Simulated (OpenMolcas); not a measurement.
# Pt⁴⁺ among point charges: CASSCF and CASPT2 levels and susceptibility

How does a field of 6 point charges split the states of Pt⁴⁺, and what χT follows?

Method: state-averaged CASSCF and CASPT2, spin-orbit coupling by RASSI with atomic mean-field integrals. Code: OpenMolcas 26.06.

## Step 1: What is computed

```
Species                           : Pt⁴⁺ (platinum, Z = 78, 74 electrons)
Basis                             : ANO-RCC-VDZP [7s6p4d2f], 59 functions
Scalar Hamiltonian                : DKH2, point nucleus
Inactive shells                   : 1s 2s 2p 3s 3p 3d 4s 4p 4d 4f 5s 5p
Active space                      : 6 electrons in 5 orbitals (5d)
Some configurations of this space : 5d⁶
Orbitals                          : optimised for each spin and parity, averaged over all roots
```

Outer shells as boxes (Hund's rule):

5d6
```
5d [↑↓][↑ ][↑ ][↑ ][↑ ]
```

The ion sits among 6 point charges of -0.85 e arranged as a trigonal prism (D3h), 2 Å from the ion, with a polar angle of 57.0° against the regular 49.1°.

Each step is its own input file, run in one work folder so that later steps find the files of earlier ones. Labels, J, g values, rates, χT and fits are worked out afterwards by a script from the matrices that RASSI stores.

## Step 2: GATEWAY and SEWARD: basis and integrals

Input file a.inp:

```
&GATEWAY
Coord
1

Pt 0.0 0.0 0.0
Basis=ANO-RCC-VDZP
Group=NoSym
NoMove
AngMom=0.0 0.0 0.0
AMFI
XField
6 Angstrom 0
1.676504 0.000000 1.090566 -0.850000
-0.838252 1.451895 1.090566 -0.850000
-0.838252 -1.451895 1.090566 -0.850000
1.676504 0.000000 -1.090566 -0.850000
-0.838252 1.451895 -1.090566 -0.850000
-0.838252 -1.451895 -1.090566 -0.850000
&SEWARD
```

On the command line:

```console
$ OMP_NUM_THREADS=1 MOLCAS_MEM=1689 MOLCAS_PROJECT=a pymolcas a.inp > a.log
```

Standard output:

```text
Basis set label: PT.ANO-RCC...7S6P4D2F.

      Electronic valence basis set:
      ------------------
      Associated Effective Charge  78.000000 au
      Associated Actual Charge     78.000000 au
      Nuclear Model: Point charge

      Shell  nPrim  nBasis  Cartesian Spherical Contaminant
         s      24       7        X
         p      21       6        X
         d      15       4                 X
         f      11       2                 X
                  Relativistic Douglas-Kroll-Hess integrals:
                    - DKH order of Hamiltonian: 2
                    - DKH order of Properties : 0
                  Atomic mean-field integrals
```

## Step 3: Reference wave functions, quintets, 5 roots

Input file a.inp:

```
&RASSCF
FileOrb=start.orb
Symmetry=1
Spin=5
nActEl=6 0 0
Inactive=34
Ras2=5
CIRoot=5 5 1
SDav=5
CIMx=300
Iter=120 100
PrWF=0.3
OrbListing=Nothing
MaxOrb=0
>>> COPY $Project.JobIph JOB001
```

start.orb holds the contracted functions of the basis, ordered by shell, or the orbitals of the step before.

Standard output, cut to the lines that bear on the results:

```text
[...]
      Number of active orbitals                  5
[...]
      Spin quantum number                      2.0
[...]
      Active orbitals                            5
[...]
      Number of CSFs                             5
      Number of root(s) required                 5
[...]
      Convergence after  8 iterations
[...]
      Natural orbitals and occupation numbers for root  1
      sym 1:   1.000000   1.000000   2.000000   1.000000   1.000000
      Natural orbitals and occupation numbers for root  2
      sym 1:   1.000000   1.000000   1.000000   1.000000   2.000000
      Natural orbitals and occupation numbers for root  3
      sym 1:   2.000000   1.000000   1.000000   1.000000   1.000000
::    RASSCF root number  1 Total energy: -18397.76858545
::    RASSCF root number  2 Total energy: -18397.75690155
::    RASSCF root number  3 Total energy: -18397.75690155
::    RASSCF root number  4 Total energy: -18397.75514497
::    RASSCF root number  5 Total energy: -18397.75514497
```

## Step 4: CASSCF: triplets, 45 roots

Input file a.inp:

```
&RASSCF
FileOrb=start.orb
Symmetry=1
Spin=3
nActEl=6 0 0
Inactive=34
Ras2=5
CIRoot=45 45 1
SDav=45
CIMx=300
Iter=120 100
PrWF=0.3
OrbListing=Nothing
MaxOrb=0
>>> COPY $Project.JobIph JOB002
```

On the command line:

```console
$ OMP_NUM_THREADS=1 MOLCAS_MEM=1689 MOLCAS_PROJECT=a pymolcas a.inp > a.log
```

Standard output, cut to the lines that bear on the results:

```text
[...]
      Number of active orbitals                  5
[...]
      Spin quantum number                      1.0
[...]
      Active orbitals                            5
[...]
      Number of CSFs                            45
      Number of root(s) required                45
[...]
      Convergence after  7 iterations
[...]
      Natural orbitals and occupation numbers for root  1
      sym 1:   1.914611   0.751072   1.291622   0.751072   1.291622
      Natural orbitals and occupation numbers for root  2
      sym 1:   1.913701   0.751955   1.291195   0.751955   1.291195
      Natural orbitals and occupation numbers for root  3
      sym 1:   1.804248   0.999358   1.097872   1.000643   1.097879
::    RASSCF root number  1 Total energy: -18397.67929107
::    RASSCF root number  2 Total energy: -18397.67919872
::    RASSCF root number  3 Total energy: -18397.67810142
[...]
::    RASSCF root number 27 Total energy: -18397.64800807
::    RASSCF root number 28 Total energy: -18397.64800807
::    RASSCF root number 29 Total energy: -18397.64336971
::    RASSCF root number 30 Total energy: -18397.64332286
```

## Step 5: CASSCF: singlets, 50 roots

Input file a.inp:

```
&RASSCF
FileOrb=start.orb
Symmetry=1
Spin=1
nActEl=6 0 0
Inactive=34
Ras2=5
CIRoot=50 50 1
SDav=50
CIMx=300
Iter=120 100
PrWF=0.3
OrbListing=Nothing
MaxOrb=0
>>> COPY $Project.JobIph JOB003
```

Standard output, cut to the lines that bear on the results:

```text
[...]
      Number of active orbitals                  5
[...]
      Spin quantum number                      0.0
[...]
      Active orbitals                            5
[...]
      Number of CSFs                            50
      Number of root(s) required                50
[...]
      Convergence after  7 iterations
[...]
      Natural orbitals and occupation numbers for root  1
      sym 1:   1.000278   1.999932   1.000278   0.999756   0.999756
      Natural orbitals and occupation numbers for root  2
      sym 1:   1.000000   1.999999   1.000000   1.000000   1.000000
      Natural orbitals and occupation numbers for root  3
      sym 1:   1.848432   1.404676   1.404676   0.671108   0.671108
::    RASSCF root number  1 Total energy: -18397.63759597
::    RASSCF root number  2 Total energy: -18397.63759433
::    RASSCF root number  3 Total energy: -18397.63540375
[...]
::    RASSCF root number 27 Total energy: -18397.58398645
::    RASSCF root number 28 Total energy: -18397.58398645
::    RASSCF root number 29 Total energy: -18397.56882019
::    RASSCF root number 30 Total energy: -18397.56876218
```

## Step 6: State interaction with spin-orbit coupling

Input file a.inp:

```
&RASSI
NrOfJobIphs=3 5 45 50
1 2 3 4 5
1 2 3 4 5 6 7 8 9 10 11 12 13 14 15 16 17 18 19 20 21 22 23 24 25 26 27
28 29 30 31 32 33 34 35 36 37 38 39 40 41 42 43 44 45
1 2 3 4 5 6 7 8 9 10 11 12 13 14 15 16 17 18 19 20 21 22 23 24 25 26 27
28 29 30 31 32 33 34 35 36 37 38 39 40 41 42 43 44 45 46 47 48 49 50
IphNames
JOB001
JOB002
JOB003
EJob
SpinOrbit
DIPRint=1.0
SOCoupling=1000.0
Subsets=2
Property=9
'ANGMOM' 1 'ANGMOM' 2 'ANGMOM' 3 'MLTPL  1' 1 'MLTPL  1' 2 'MLTPL  1' 3
'AMFI' 1 'AMFI' 2 'AMFI' 3
SOProperty=3
'ANGMOM' 1 'ANGMOM' 2 'ANGMOM' 3
```

Standard output, cut to the lines that bear on the results:

```text
SPIN-FREE ENERGIES:
  (Shifted by EMIN (a.u.) =     -18397.7685854526)
 SF State       Relative EMIN(au)   Rel lowest level(eV)    D:o, cm**(-1)      L_eff
     1             0.0000000000        0.0000000000              0.0000         2.0
     2             0.0116838994        0.3179350991           2564.3195         2.0
     3             0.0116838999        0.3179351144           2564.3196         2.0
     4             0.0134404781        0.3657340421           2949.8440         2.0
     5             0.0134404781        0.3657340421           2949.8440         2.0
     6             0.0892943782        2.4298238145          19597.8507         4.8
     7             0.0893867291        2.4323368110          19618.1194         4.8
     8             0.0904840351        2.4621960284          19858.9502         4.9
     9             0.0904840351        2.4621960284          19858.9502         4.9
    10             0.0955339526        2.5996112839          20967.2790         4.8
[...]
Eigenvalues of complex Hamiltonian:
   -----------------------------------
  (Shifted by EMIN (a.u.) =     -18397.7685854526)
 SO State       Relative EMIN(au)   Rel lowest level(eV)    D:o, cm**(-1)     J-value
     1            -0.0432829967        0.0000000000              0.0000         4.0
     2            -0.0424519070        0.0226151034            182.4031         3.9
     3            -0.0424519068        0.0226151085            182.4032         3.9
     4            -0.0407479487        0.0689821693            556.3787         3.5
     5            -0.0407479488        0.0689821677            556.3787         3.5
     6            -0.0383050032        0.1354581040           1092.5433         2.9
     7            -0.0383006598        0.1355762923           1093.4965         2.9
     8            -0.0376020245        0.1545871275           1246.8293         1.6
     9            -0.0376020245        0.1545871275           1246.8293         1.6
    10            -0.0100134885        0.9053094369           7301.8130         1.7
    11            -0.0100134885        0.9053094376           7301.8130         1.7
[...]
```

Time for these steps: 22 s (1 thread of Arm Neoverse V2, shared host).

Spin-free states, with their symmetry labels:

| state | degeneracy | E (cm-1) | free-ion L (%) |
| --- | --- | --- | --- |
| 5A1 | 1 | 0 | D (100) |
| 5E | 2 | 2564 | D (100) |
| 5E | 2 | 2950 | D (100) |
| 3A2 | 1 | 19598 | H (88) |
| 3A1 | 1 | 19618 | H (88) |
| 3E | 2 | 19859 | H (95) |
| 3E | 2 | 20967 | H (90) |
| 3E | 2 | 21355 | H (61) |
| 3A2 | 1 | 21884 | H (85) |
| 3E | 2 | 21953 | H (100) |
| 3A2 | 1 | 22585 | P (50) |
| 3E | 2 | 23321 | H (38) |
| 3E | 2 | 23784 | F (89) |
| 3E | 2 | 24544 | F (81) |
| 3A1 | 1 | 24648 | G (97) |
| 3A2 | 1 | 24725 | F (72) |
| 3A1 | 1 | 24732 | F (72) |
| 3E | 2 | 25701 | G (95) |
| 3E | 2 | 25972 | G (75) |
| 3A2 | 1 | 26381 | F (50) |
| 3E | 2 | 26464 | G (99) |
| 3A1 | 1 | 27482 | G (81) |
| 3A2 | 1 | 27492 | G (82) |
| singlet | 2 | 28749 | I (100) |

With spin-orbit coupling:

```csv
E (cm-1),Degeneracy,Label,2S+1,g
0.0,1,A1,5,
182.4,2,E,5,0.00 0.00 3.14
556.4,2,E,5,0.00 0.00 6.07
1093,1,A1,5,
1093,1,A2,5,
1247,2,E,5,0.00 0.00 11.57
7302,2,E,5,0.00 0.00 6.74
7905,1,A1,5,
8234,2,E,5,0.00 0.00 1.79
8850,2,E,5,0.00 0.00 4.67
9307,2,E,5,0.00 0.00 3.89
9524,1,A1,5,
9525,1,A2,5,
9652,1,A2,5,
12804,2,E,5,0.00 0.00 2.88
13178,1,A1,5,
13258,1,A2,5,
18703,1,A1,3,
18711,1,A2,3,
19072,2,E,3,0.00 0.00 4.33
19928,2,E,3,0.00 0.00 2.31
20178,1,A1,3,
20514,2,E,3,0.00 0.00 8.39
23742,2,E,3,0.00 0.00 8.33
```

The table of states holds 24 of 66 computed; the rest, higher up, is left out. Labels of spin-orbit levels are those of the rotation subgroup (D3 for D3h). Principal g values are given for doublets only; a zero marks a field direction without first-order Zeeman splitting.

Powder χT (cm³ K/mol): 0.08 at 2 K, 0.20 at 5 K, 0.40 at 10 K, 0.79 at 20 K, 1.96 at 50 K, 3.36 at 100 K, 4.03 at 150 K, 4.37 at 200 K, 4.57 at 250 K, 4.70 at 300 K.

Orbitals of the lowest block (energies include the constant potential of the surroundings):

| shell | space | energy (hartree) | mean occupation | ⟨r²⟩ (bohr²) |
| --- | --- | --- | --- | --- |
| 1s | inactive | -2890.7300 | 2.000 | 0.000375 |
| 2s | inactive | -514.1378 | 2.000 | 0.00612 |
| 2p | inactive | -447.9035 | 6.000 | 0.00512 |
| 3s | inactive | -123.6399 | 2.000 | 0.0398 |
| 3p | inactive | -103.8917 | 6.000 | 0.0407 |
| 3d | inactive | -81.3842 | 10.000 | 0.0340 |
| 4s | inactive | -28.2908 | 2.000 | 0.195 |
| 4p | inactive | -21.6634 | 6.000 | 0.220 |
| 4d | inactive | -13.2360 | 10.000 | 0.253 |
| 4f | inactive | -3.8771 | 14.000 | 0.317 |
| 5s | inactive | -4.9079 | 2.000 | 1.04 |
| 5p | inactive | -3.0332 | 6.000 | 1.34 |
| 5d | RAS2 |  | 6.000 | 2.37 |

(Part 1 of 2 ends here.)
